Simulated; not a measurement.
# TeAs (Fm-3m): further runs

The runs below take TeAs through relaxation of cell and atoms, with PBEsol, PBEsol+D3(BJ), PBEsol+D3(BJ)-ATM, PBEsol+D4.

Everything below comes from runs of the program. Logs are shortened: lines on timing, memory, paths and dates and some standing lists are left out, and cuts for length are marked.

### 1 The crystal as given

The structure is cubic, space group Fm-3m (No. 225). Conventional cell: a = 5.935 Å, b = 5.935 Å, c = 5.935 Å, α = 90.00°, β = 90.00°, γ = 90.00°. Te (site symmetry m-3m) has 6 As at 2.97 Å as nearest neighbours. As (site symmetry m-3m) is surrounded by 6 Te at 2.97 Å.

The cell comes from a database or a generator and needn't be the stable form of this composition.

### 2 Relaxation of cell and atoms, PBEsol

Contents of input.yaml:

```yaml
crystal:
  lattice:
    - [0.0, 2.967667, 2.967667]
    - [2.967667, 0.0, 2.967667]
    - [2.967667, 2.967667, 0.0]
  atoms:
    - { symbol: Te, position: [0.5, 0.5, 0.5] }
    - { symbol: As, position: [0.0, 0.0, 0.0] }
hamiltonian:
  xc: pbesol
  pseudopotentials: { kind: paw }
kpoints:
  mp_grid: { grid: [8, 8, 8] }
scf:
  occupations: { method: fermi_dirac, width: 0.05 }
output:
  forces: true
  stress: true
  eigenvalues: true
  write_density: true
  write_potential: true
  elf: true
  volumetric_format: npy
relax:
  f_tol: 0.01
  max_steps: 40
  cell: { stress_tol: 0.05 }
```

Potentials or basis: built-in PAW.

Run with:

```sh
> dft run input.yaml --threads 2 --pin off --max-ram 5632MiB --backend cpu --events-out ev --progress --plain --runs-dir out
```

Standard output:

```text
Warning: RAYON_NUM_THREADS=2 ignored (pool sized by the plan → 2); use --threads N
Engine: dft, x86_64-unknown-linux-gnu
Pseudopotentials: kind: paw
Pseudopotential: Te, paw, valence charge 16, recommended cutoff 420 eV (normal), Te.paw
Pseudopotential: As, paw, valence charge 15, recommended cutoff 420 eV (normal), As.paw
Functional definition: PBEsol
  exchange = pbesol_x
  correlation = pbesol_c
Crystal: 2 atoms, lattice volume = 52.273 Å³
Basis set: ecut = 420 eV, 965 PW (Γ), exchange–correlation on 60×60×60 points (8 copies of the dense FFT grid, shifted against one another)
Bands: 20, of which v1, the nominal top of the filled ones, is band 16 counted from 1 (15 counted from 0)
Symmetry: 48 space group operations
Space group: Fm-3m (ITA 225), of the structure as read, at distance tolerance 3.7e-5 Å
k-points: 29 of 512
Non-local potential: Te, projectors of the file, l = 0: 2, l = 1: 2, l = 2: 2, l = 3: 2
Non-local potential: As, projectors of the file, l = 0: 2, l = 1: 2, l = 2: 3, l = 3: 1
PAW form: soft (Blöchl's): semilocal exchange-correlation on the pseudo side does not see the compensation charge
PAW frozen core: Te, regenerated for the run's functional, and the local potential with it (the file was generated under x = pbe(κ = 0.804, μ = 0.2195149727645171), c = pbe(β = 0.06672455060314922))
PAW frozen core: As, regenerated for the run's functional, and the local potential with it (the file was generated under x = pbe(κ = 0.804, μ = 0.2195149727645171), c = pbe(β = 0.06672455060314922))
PAW one-centre angular grid: Te, 590 points (default); XC on 64 Gauss nodes
PAW one-centre angular grid: As, 590 points (default); XC on 64 Gauss nodes
Initial density: superposition of atomic densities (neutral atoms: chi_scale 0, normalization atom), corrected by the library's trained network
Initial wavefunctions: pseudopotential atomic-orbital guess
Functional: x = pbesol(κ = 0.804, μ = 0.12345679012345678), c = pbesol(β = 0.046)
SCF iter   1: F=—  HF=-11714.386483 eV  |F-HF|=—  |Δ(HF+E_count)|=         —  Δρ=2.41e-3  dr2=5.23e-3  ethr=1.77e-3  ⟨swp⟩=5.8  Hψ=2800  notcnv=0
preconditioner: auto → none  [insulator: Δε(μ)=0.219 eV  Ē_g=10.052 eV  σ=0.050 eV  W_gap=0.71  n_scr=14 (ndim 8)  ℏωp=17.0 eV  f_vac=0.009  D(μ)=0.99/eV (n_scr^D=8)  ε∞_Penn≈3.9]
SCF iter   2: F=—  HF=-11714.384213 eV  |F-HF|=—  |Δ(HF+E_count)|=   2.27e-3  Δρ=1.20e-3  dr2=1.26e-3  ethr=1.69e-5  ⟨swp⟩=1.9  Hψ=967  notcnv=0  defer=3
SCF iter   3: F=—  HF=-11714.383971 eV  |F-HF|=—  |Δ(HF+E_count)|=   2.42e-4  Δρ=1.57e-4  dr2=1.05e-5  ethr=4.07e-6  ⟨swp⟩=2.2  Hψ=778  notcnv=0  defer=3
SCF iter   4: F=—  HF=-11714.383974 eV  |F-HF|=—  |Δ(HF+E_count)|=   3.38e-6  Δρ=8.22e-5  dr2=3.89e-6  ethr=3.37e-8  ⟨swp⟩=2.0  Hψ=1025  notcnv=0  defer=3
SCF iter   5: F=—  HF=-11714.383970 eV  |F-HF|=—  |Δ(HF+E_count)|=   4.46e-6  Δρ=2.17e-5  dr2=2.85e-7  ethr=1.25e-8  ⟨swp⟩=2.0  Hψ=1021  notcnv=0  defer=3
SCF iter   6: F=-11714.383970 eV  HF=-11714.383970 eV  |F-HF|=3.57e-8  |Δ(HF+E_count)|=   2.03e-7  Δρ=5.65e-6  dr2=1.56e-8  ethr=3.23e-10  ⟨swp⟩=10.7  Hψ=4299  notcnv=0
SCF 1 converged in 6 iterations: F = -11714.383970 eV  dr2 = 1.56e-8
relax step   1: F+E_penalty+E_count = -11714.38396951 eV  Δ(F+E_penalty+E_count) = +0.000e0 eV  max|allowed force component| = 1.634e-29 eV/Å  Δτ_max = 0.0000 Å  P = -2.783 GPa  Ω = 52.273 Å³  (6 SCF iters, dr2 threshold 1.00e-7 eV, accepted)
[... 13 lines left out ...]
relax step   2: F+E_penalty+E_count = -11714.39027292 eV  Δ(F+E_penalty+E_count) = -6.303e-3 eV  max|allowed force component| = 8.429e-30 eV/Å  Δτ_max = 0.0000 Å  P = +2.699 GPa  Ω = 48.379 Å³  energy of the carried Pulay correction = +6.903e-4 eV  (6 SCF iters, dr2 threshold 2.00e-7 eV, accepted)
[... 11 lines left out ...]
relax step   3: F+E_penalty+E_count = -11714.40389498 eV  Δ(F+E_penalty+E_count) = -1.362e-2 eV  max|allowed force component| = 1.259e-29 eV/Å  Δτ_max = 0.0000 Å  P = -0.177 GPa  Ω = 50.221 Å³  energy of the carried Pulay correction = +3.573e-4 eV  (6 SCF iters, dr2 threshold 2.00e-7 eV, accepted)
[... 13 lines left out ...]
relax step   4: F+E_penalty+E_count = -11714.40398450 eV  Δ(F+E_penalty+E_count) = -8.952e-5 eV  max|allowed force component| = 3.300e-29 eV/Å  Δτ_max = 0.0000 Å  P = -0.010 GPa  Ω = 50.103 Å³  energy of the carried Pulay correction = +3.781e-4 eV  (6 SCF iters, accepted)
[... 10 lines left out ...]
relax step   5: F+E_penalty+E_count = -11714.40361695 eV  Δ(F+E_penalty+E_count) = +3.676e-4 eV  max|allowed force component| = 4.970e-29 eV/Å  Δτ_max = 0.0000 Å  P = -0.010 GPa  Ω = 50.103 Å³  stress off target by 1.02e-2 GPa  SCF on the basis re-selected at this cell (its energy is not comparable with the rows above)  (6 SCF iters)
basis re-selected at this cell: Δ(F+E_penalty+E_count) = +3.676e-4 eV, ΔP = -0.000 GPa vs the last step (what re-selecting the basis moved, of the pressure what is left beyond the Pulay correction that the steps carried, after the strain that the cell walked since its last selection, with what the two solves' SCF thresholds leave and, on support functions, any second-order correction that the steps lacked; it is no measure of the basis error at this ecutwfc). This SCF's stress stands 1.02e-2 GPa from its target on what of the cell is left free (relax.cell.stress_tol is 5.00e-2 GPa) and its largest allowed force component is 4.97e-29 eV/Å (relax.f_tol is 1.00e-2 eV/Å): within both
SCF converged after 6 iterations
Free energy (F): -11714.403617 eV
Harris-Foulkes:  -11714.403617 eV  (|F-HF|=0.00e0)
Internal energy: -11714.394779 eV  (E = F + TS)
E sigma→0 (E₀):  -11714.399198 eV
Entropy (-TS):   -0.008838 eV (-4.419 meV/atom)
Fermi energy:    10.921515 eV
--- Per-component energies (eV) ---
  E_band       = -462.437346
  E_kinetic    = 283.451971
  E_local      = -2735.320784  (includes V_loc(G=0)·N_el)
  E_nonlocal   = -976.809756
  E_hartree    = 1648.534562
  E_xc         = -202.505147
  E_vxc        = -183.894069  (∫ρ·V_xc dr)
  E_paw        = -6376.333590  (= ΣΔE_a)
  E_vpaw       = -146.933646  (= ΣTr[D̂ρ^β])
  E_aug_tail   = -0.000192  (compensation charges beyond the density's cutoff)
  E_ewald      = -3356.753087
  E_core_change = 1.341244  (= ΣΔE_core)
  E_smearing   = -0.008838  (= −TS)
  E_closure    = 0.000000  (closes the sum)
  Σ components = -11714.403617   (vs F -11714.403617, Δ=0.00e0)
--- Forces (eV/Å), atoms counted from 1 ---
  atom   1  Te    -0.00000000    -0.00000000    -0.00000000
  atom   2  As     0.00000000    -0.00000000    -0.00000000
  max |Σ_I F_I| component: 8.57e-29 eV/Å
--- Stress (GPa, compression-positive) ---
       -0.010161      -0.000000      -0.000000
       -0.000000      -0.010161      -0.000000
       -0.000000      -0.000000      -0.010161
  P = ⅓ Tr σ = -0.0102 GPa (-0.102 kbar)
--- Band table (eV; the first three rows and the last of 29) ---
  k-point 0: bands = ["-26.4917", "-26.4917", "-26.4917", "-26.4917", "-26.4917", "-25.0818", "-25.0818", "-25.0818", "-25.0812", "-25.0812", "-3.5882", "4.1374", "8.3048", "8.3048", "8.3048", "13.3935", "13.3935", "13.3935", "15.8461", "15.8461"]
  k-point 1: bands = ["-26.4916", "-26.4916", "-26.4915", "-26.4911", "-26.4911", "-25.0818", "-25.0818", "-25.0818", "-25.0816", "-25.0816", "-3.4093", "3.5121", "8.3413", "8.3413", "8.5996", "12.7014", "12.7014", "12.8460", "15.7550", "16.2066"]
  k-point 2: bands = ["-26.4913", "-26.4913", "-26.4911", "-26.4898", "-26.4898", "-25.0828", "-25.0828", "-25.0819", "-25.0817", "-25.0817", "-2.8784", "2.1488", "8.4867", "8.4867", "9.0665", "11.4662", "11.4662", "11.8163", "16.2537", "17.2461"]
  k-point 28: bands = ["-26.4910", "-26.4903", "-26.4903", "-26.4892", "-26.4880", "-25.0839", "-25.0832", "-25.0817", "-25.0817", "-25.0812", "-0.5023", "0.1227", "5.0602", "5.0602", "9.8456", "10.3569", "15.9448", "15.9448", "16.3264", "16.3264"]
--- Relaxed structure (4 steps of the walk, 4 accepted, 1 SCFs on fresh bases) ---
  F+E_penalty+E_count = -11714.40361695 eV   max|allowed force component| = 4.970e-29 eV/Å   (the final SCF, on the basis selected at the relaxed cell)
  cell:  # Å, volume = 50.1034 Å³
    - [-7.643058049343385e-34, 2.9260310545508843, 2.9260310545508843]
    - [2.9260310545508843, 4.076297626316472e-34, 2.9260310545508843]
    - [2.9260310545508843, 2.9260310545508843, 1.5286116098686767e-34]
  atoms:
    - { symbol: Te, position: [0.5000000000000001, 0.5000000000000001, 0.5000000000000001] }
    - { symbol: As, position: [-1.0140172526407475e-35, 1.0816184028171037e-35, 1.2844218533453275e-35] }
```

It took 5.8 s on 2 threads of Intel Xeon Platinum 8259CL at 2.50GHz (Skylake/Cascade Lake), shared host; peak memory 0.4 GiB.

Results:

* Free energy: -11714.4036 eV
* Relaxed volume: 25.05 Å³/atom
* Relaxed cell: a = 4.138 Å, b = 4.138 Å, c = 4.138 Å, α = 60.00°, β = 60.00°, γ = 60.00°
* Space group after relaxing (to 0.05 Å): Fm-3m (No. 225)
* Energy gained by relaxing: 9.8 meV/atom
* Ionic steps: 5
* Pressure after relaxing: 0.0 GPa
* Band gap on the k mesh: none (metal or under the smearing width)

Step by step:
| step | energy change (eV) | largest force (eV/Å) | volume (Å³) |
| --- | --- | --- | --- |
| 1 | 0.0000 | 0.0000 | 52.27 |
| 2 | -0.0063 | 0.0000 | 48.38 |
| 3 | -0.0199 | 0.0000 | 50.22 |
| 4 | -0.0200 | 0.0000 | 50.10 |
| 5 | -0.0196 | 0.0000 | 50.10 |

Final structure:
```
Te As
1.0
     0.00000    2.92603    2.92603
     2.92603    0.00000    2.92603
     2.92603    2.92603    0.00000
Te As
1 1
Direct
  0.50000 0.50000 0.50000
  0.00000 0.00000 0.00000
```

Caveat: the plane-wave basis is chosen anew once the cell has moved, so the energies of steps on either side of that aren't comparable; the PAW data sets come from PBE, with cores solved anew for the run's functional, which leaves a small shift of forces and pressure. Spin-orbit coupling is left out, which matters for the levels of Te.

### 3 Relaxation of cell and atoms, PBEsol+D3(BJ)

Changes to input.yaml since step 2:

```diff
@@ -11,2 +11,3 @@
   pseudopotentials: { kind: paw }
+  dispersion: d3bj
 kpoints:
```

Potentials or basis: built-in PAW.

Run with:

```sh
> dft run input.yaml --threads 2 --pin off --max-ram 5632MiB --backend cpu --events-out ev --progress --plain --runs-dir out
```

Wall time 6.1 s (2 threads of Intel Xeon Platinum 8259CL at 2.50GHz (Skylake/Cascade Lake), shared host); peak memory 0.43 GiB.

It converged, with:

```
Free energy                            : -11715.2726 eV
Relaxed volume                         : 24.11 Å³/atom
Relaxed cell                           : a = 4.085 Å, b = 4.085 Å, c = 4.085 Å, α = 60.00°, β = 60.00°, γ = 60.00°
Space group after relaxing (to 0.05 Å) : Fm-3m (No. 225)
Energy gained by relaxing              : 36.0 meV/atom
Ionic steps                            : 6
Pressure after relaxing                : 0.0 GPa
Band gap on the k mesh                 : none (metal or under the smearing width)
```

Step by step:
| step | energy change (eV) | largest force (eV/Å) | volume (Å³) |
| --- | --- | --- | --- |
| 1 | 0.0000 | 0.0000 | 52.27 |
| 2 | -0.0157 | 0.0000 | 45.03 |
| 3 | -0.0717 | 0.0000 | 48.65 |
| 4 | -0.0727 | 0.0000 | 48.26 |
| 5 | -0.0728 | 0.0000 | 48.22 |
| 6 | -0.0721 | 0.0000 | 48.22 |

Final structure:
```cif
data_structure
_symmetry_space_group_name_H-M 'P 1'
_symmetry_Int_Tables_number 1
_cell_length_a 4.0855
_cell_length_b 4.0855
_cell_length_c 4.0855
_cell_angle_alpha 60.000
_cell_angle_beta 60.000
_cell_angle_gamma 60.000
_cell_volume 48.22
loop_
_atom_site_label
_atom_site_type_symbol
_atom_site_fract_x
_atom_site_fract_y
_atom_site_fract_z
_atom_site_occupancy
Te1 Te 0.50000 0.50000 0.50000 1
As1 As 0.00000 0.00000 0.00000 1
```

Levels at points of the mesh, in eV from the Fermi level:
```
             k point  band 12  band 13  band 14  band 15  band 16  band 17  band 18  band 19
  (0.00, 0.00, 0.00)    -6.59    -2.73    -2.73    -2.73     2.55     2.55     2.55     4.82
 (0.00, 0.00, -0.50)   -11.67    -1.81    -1.81    -1.36    -1.36    -1.22    -0.47     8.69
(0.00, -0.50, -0.50)    -9.50    -7.04    -4.80    -4.80     1.78     4.54     4.54     6.42
```

Caveat: the plane-wave basis is chosen anew once the cell has moved, so the energies of steps on either side of that aren't comparable; pairwise dispersion overbinds metals, which lowers pressure and volume; the PAW data sets come from PBE, with cores solved anew for the run's functional, which leaves a small shift of forces and pressure.

### 4 Relaxation of cell and atoms, PBEsol+D3(BJ)-ATM

Changes to input.yaml since step 3:

```diff
@@ -11,3 +11,3 @@
   pseudopotentials: { kind: paw }
-  dispersion: d3bj
+  dispersion: d3bjatm
 kpoints:
```

Run with:

```sh
> dft run input.yaml --threads 2 --pin off --max-ram 5632MiB --backend cpu --events-out ev --progress --plain --runs-dir out
```

Wall time 7 s (2 threads of Intel Xeon Platinum 8259CL at 2.50GHz (Skylake/Cascade Lake), shared host); peak memory 0.4 GiB.

Results (log left out):

| Property | Result |
| --- | --- |
| Free energy | -11715.2172 eV |
| Relaxed volume | 24.22 Å³/atom |
| Relaxed cell | a = 4.092 Å, b = 4.092 Å, c = 4.092 Å, α = 60.00°, β = 60.00°, γ = 60.00° |
| Space group after relaxing (to 0.05 Å) | Fm-3m (No. 225) |
| Energy gained by relaxing | 32.2 meV/atom |
| Ionic steps | 6 |
| Pressure after relaxing | 0.0 GPa |
| Band gap on the k mesh | none (metal or under the smearing width) |

Step by step:
```csv
step,energy change (eV),largest force (eV/Å),volume (Å³)
1,0.0000,0.0000,52.27
2,-0.0136,0.0000,45.39
3,-0.0642,0.0000,48.83
4,-0.0650,0.0000,48.48
5,-0.0650,0.0000,48.44
6,-0.0643,0.0000,48.44
```

Final structure:
```
Te As
1.0
     0.00000    2.89327    2.89327
     2.89327    0.00000    2.89327
     2.89327    2.89327    0.00000
Te As
1 1
Direct
  0.50000 0.50000 0.50000
  0.00000 0.00000 0.00000
```

Levels at points of the mesh, in eV from the Fermi level:
| k point | band 12 | band 13 | band 14 | band 15 | band 16 | band 17 | band 18 | band 19 |
| --- | --- | --- | --- | --- | --- | --- | --- | --- |
| (0.00, 0.00, 0.00) | -6.62 | -2.72 | -2.72 | -2.72 | 2.54 | 2.54 | 2.54 | 4.83 |
| (0.00, 0.00, -0.50) | -11.65 | -1.80 | -1.80 | -1.35 | -1.35 | -1.22 | -0.47 | 8.67 |
| (0.00, -0.50, -0.50) | -9.49 | -7.00 | -4.77 | -4.77 | 1.81 | 4.51 | 4.51 | 6.39 |

Caveat: the plane-wave basis is chosen anew once the cell has moved, so the energies of steps on either side of that aren't comparable; pairwise dispersion overbinds metals, which lowers pressure and volume; the PAW data sets come from PBE, with cores solved anew for the run's functional, which leaves a small shift of forces and pressure.

### 5 Relaxation of cell and atoms, PBEsol+D4

Changes to input.yaml since step 4:

```diff
@@ -11,3 +11,3 @@
   pseudopotentials: { kind: paw }
-  dispersion: d3bjatm
+  dispersion: d4
 kpoints:
@@ -20,6 +20,2 @@
   eigenvalues: true
-  write_density: true
-  write_potential: true
-  elf: true
-  volumetric_format: npy
 relax:
```

Run with:

```sh
> dft run input.yaml --threads 2 --pin off --max-ram 5632MiB --backend cpu --events-out ev --progress --plain --runs-dir out
```

It took 5.6 s on 2 threads of Intel Xeon Platinum 8259CL at 2.50GHz (Skylake/Cascade Lake), shared host; peak memory 0.42 GiB.

Results (log left out):

- Free energy: -11714.9859 eV
- Relaxed volume: 24.47 Å³/atom
- Relaxed cell: a = 4.106 Å, b = 4.106 Å, c = 4.106 Å, α = 60.00°, β = 60.00°, γ = 60.00°
- Space group after relaxing (to 0.05 Å): Fm-3m (No. 225)
- Energy gained by relaxing: 24.4 meV/atom
- Ionic steps: 5
- Pressure after relaxing: 0.0 GPa
- Band gap on the k mesh: none (metal or under the smearing width)

Step by step:
```csv
step,energy change (eV),largest force (eV/Å),volume (Å³)
1,0.0000,0.0000,52.27
2,-0.0118,0.0000,46.24
3,-0.0488,0.0000,49.21
4,-0.0493,0.0000,48.94
5,-0.0487,0.0000,48.94
```

Final structure:
```yaml
crystal:
  lattice:
    - [0.00000, 2.90312, 2.90312]
    - [2.90312, 0.00000, 2.90312]
    - [2.90312, 2.90312, 0.00000]
  atoms:
    - { symbol: Te, position: [0.50000, 0.50000, 0.50000] }
    - { symbol: As, position: [0.00000, 0.00000, 0.00000] }
```

Levels at points of the mesh, in eV from the Fermi level:
```csv
k point,band 12,band 13,band 14,band 15,band 16,band 17,band 18,band 19
"(0.00, 0.00, 0.00)",-6.67,-2.69,-2.69,-2.69,2.52,2.52,2.52,4.86
"(0.00, 0.00, -0.50)",-11.59,-1.77,-1.77,-1.32,-1.32,-1.22,-0.47,8.64
"(0.00, -0.50, -0.50)",-9.48,-6.92,-4.71,-4.71,1.86,4.46,4.46,6.30
```

Caveat: the plane-wave basis is chosen anew once the cell has moved, so the energies of steps on either side of that aren't comparable; pairwise dispersion overbinds metals, which lowers pressure and volume; the PAW data sets come from PBE, with cores solved anew for the run's functional, which leaves a small shift of forces and pressure. The run has no spin-orbit coupling, so splittings on Te are missing.

### 6 Summary

| level | gap on the mesh (eV) | pressure (GPa) | relaxed volume (Å³/atom) |
| --- | --- | --- | --- |
| PBEsol | none | 0.0 | 25.05 |
| PBEsol+D3(BJ) | none | 0.0 | 24.11 |
| PBEsol+D3(BJ)-ATM | none | 0.0 | 24.22 |
| PBEsol+D4 | none | 0.0 | 24.47 |

Alike in all rows: task relaxation of cell and atoms; potentials or basis built-in PAW; no spin polarisation; cell relaxed; k mesh 8 × 8 × 8; cutoff (eV) 420; smearing fermi-dirac 0.05 eV.

Caveats: the plane-wave basis is chosen anew once the cell has moved, so the energies of steps on either side of that aren't comparable; the PAW data sets come from PBE, with cores solved anew for the run's functional, which leaves a small shift of forces and pressure; pairwise dispersion overbinds metals, which lowers pressure and volume (some runs).

Absolute energies hang on the potentials; compare differences alone.
